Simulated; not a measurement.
# NbH: a trial structure relaxed, part 2 of 2

Where does NbH go from the start given, structure listed in a database for this formula (Cmme, No. 67)?

DFT r2SCAN, scalar-relativistic, plane waves, PAW.

## Step 4: Variant: xc lda, ecutwfc left out

Contents of input.yaml:

```yaml
crystal:
  lattice:
    - [1.8339053655, -2.388360109, 0.0]
    - [1.8339053655, 2.388360109, 0.0]
    - [0.0, 0.0, 4.7719337338]
  atoms:
    - { symbol: Nb, position: [0.75, 0.25, 0.2679269566] }
    - { symbol: Nb, position: [0.25, 0.75, 0.7320730434] }
    - { symbol: H, position: [0.25, 0.25, 0.0] }
    - { symbol: H, position: [0.75, 0.75, 0.0] }
kpoints:
  mp_grid: { grid: [16, 16, 10] }
hamiltonian:
  xc: lda
scf:
  occupations: { method: gaussian, width: 0.1 }
output:
  forces: true
  eigenvalues: true
  stress: true
```

On the command line:

```console
dft run input.yaml --threads 1 --pin off --max-ram 2560MiB --backend cpu --events-out ev --progress --plain --runs-dir out
```

What it wrote, shortened:

```text
Warning: RAYON_NUM_THREADS=1 ignored (pool sized by the plan → 1); use --threads N
[...]
Pseudopotentials: kind: paw
Pseudopotential: Nb, paw, valence charge 13, recommended cutoff 420 eV (normal), Nb.paw
Pseudopotential: H, paw, valence charge 1, recommended cutoff 420 eV (normal), H.paw
Functional definition: SPW92
[...]
Crystal: 4 atoms, lattice volume = 41.802 Å³
Basis set: ecut = 420 eV, 791 PW (Γ)
Bands: 18, of which v1, the nominal top of the filled ones, is band 14 counted from 1 (13 counted from 0)
Symmetry: 8 space group operations
Space group: Cmme (ITA 67), of the structure as read, at distance tolerance 3.5e-5 Å
k-points: 438 of 2560
[...]
SCF iter   1: F=—  HF=-8917.305342 eV  |F-HF|=—  |Δ(HF+E_count)|=         —  Δρ=8.55e-3  dr2=1.20e-2  ethr=1.77e-3  ⟨swp⟩=5.1  Hψ=34744  notcnv=0
[...]
SCF iter   6: F=-8917.302110 eV  HF=-8917.302110 eV  |F-HF|=4.72e-9  |Δ(HF+E_count)|=   1.62e-7  Δρ=4.75e-6  dr2=1.02e-8  ethr=3.57e-10  ⟨swp⟩=5.1  Hψ=32353  notcnv=0
[...]
SCF converged after 6 iterations
Free energy (F): -8917.302110 eV
[...]
E sigma→0 (E₀):  -8917.299655 eV
Entropy (-TS):   -0.004910 eV (-1.227 meV/atom)
Fermi energy:    16.050163 eV
[...]
--- Forces (eV/Å), atoms counted from 1 ---
  atom   1  Nb     0.00000000     0.00000000     0.05116554
  atom   2  Nb    -0.00000000    -0.00000000    -0.05116554
  atom   3  H      0.00000000    -0.00000000     0.00000000
  atom   4  H     -0.00000000     0.00000000     0.00000000
[...]
--- Stress (GPa, compression-positive) ---
       -8.087824       0.000000       0.000000
        0.000000      -7.077387      -0.000000
        0.000000      -0.000000      -7.159771
  P = ⅓ Tr σ = -7.4417 GPa (-74.417 kbar)
--- Band table (eV; the first three rows and the last of 438) ---
  k-point 0: bands = ["-38.9233", "-38.7553", "-15.5256", "-14.8833", "-14.6041", "-14.5609", "-14.5475", "-14.5198", "6.2990", "11.3865", "11.9290", "14.6319", "15.1764", "15.3008", "16.4042", "17.0778", "18.6899", "18.7037"]
[...]
```

Run time: 12 s. Hardware: 1 thread of Arm Neoverse V2, shared host; peak memory 0.5 GiB.

```tsv
run	ending	energy change	pressure (GPa)	gap (eV)	force (eV/Å)	cycles	time
step 3	converged	-	0.0	0.00	0.00	-	3.8 min
variant	converged	not comparable	-7.4	0.00	0.05	6	12 s
```

After a change of functional the difference of the totals has no physical meaning; the pressure goes from 0.0 to -7.4 GPa and the largest force goes from 0.00 to 0.05 eV/Å. The cutoff changed too.

## Step 5: Results

The summary covers parts 1 to 2. Changes of volume or cell count from the first structure of part 1.

Formation energies count from the elements, computed with the same settings in runs not shown here.

| quantity | value |
| --- | --- |
| cell (conventional) | a = 3.668 Å, b = 4.777 Å, c = 4.772 Å, α = 90.00°, β = 90.00°, γ = 90.00° |
| space group | Cmme (No. 67) |
| volume | 10.45 Å³/atom |
| gap on the mesh | none (metal) |
| formation energy from the elements | -0.207 eV/atom |

**Reading.** The space group stayed Cmme, and from the first guess the volume went from 10.61 to 10.45 Å³/atom. With -0.21 eV/atom it lies under the elements, which doesn't yet make it stable against other compounds of them.
